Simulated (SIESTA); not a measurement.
The system is ZrB.

```
Zr B
1.0
     0.00000    2.32500    2.32500
     2.32500    0.00000    2.32500
     2.32500    2.32500    0.00000
Zr B
1 1
Cartesian
  0.0000 0.0000 0.0000
  2.3250 2.3250 2.3250
```

Base run:

* Program: SIESTA 5.4.2
* Functional: WC
* Potentials or basis: PseudoDojo 0.4 standard (PBEsol files)
* Basis: DZP (energy shift 0.003 Ry; two zetas on semicore shells)
* Grid cutoff: 800 Ry
* Energy shift: 0.003 Ry
* k mesh: 10 × 10 × 10
* Occupations: fermi-dirac, width 0.05 eV
* Spin: no spin polarisation

Its results: band gap on the k mesh none (metal or under the smearing width); pressure 31.3 GPa.

Task: After a change of settings the same cell gave: band gap on the k mesh none (metal or under the smearing width); pressure 30.4 GPa. Which change was it?
A. functional from WC to BLYP; potentials or basis from PseudoDojo 0.4 standard (PBEsol files) to PseudoDojo 0.4 standard (PBE files)
B. functional from WC to revPBE; potentials or basis from PseudoDojo 0.4 standard (PBEsol files) to PseudoDojo 0.4 standard (PBE files)
C. functional from WC to RPBE; potentials or basis from PseudoDojo 0.4 standard (PBEsol files) to PseudoDojo 0.4 standard (PBE files)
D. functional from WC to PBEsol

Result: D.

Caveats: the pressure on the cell as given is tens of GPa; the basis of atomic orbitals isn't converged, which shifts pressures, moduli and gaps; the potentials were made for another functional, which shifts forces and pressure (some runs).

Runs at the PBE level aren't shown here.

Cost: 8 timed runs behind this (inputs of 2 atoms) took 68 to 88 s of wall time each (median 72 s), on one thread of Arm Neoverse V1 or Arm Neoverse V2. Among them: BLYP band structure, 68 s; WC band structure, 70 s; revPBE band structure, 72 s; RPBE band structure, 73 s; PBEsol band structure, 88 s. Launch command of the longest: `siesta ZrB.fdf > ZrB.out 2>&1`. This isn't a like-for-like benchmark. The hosts were shared with other jobs, which can slow a run.
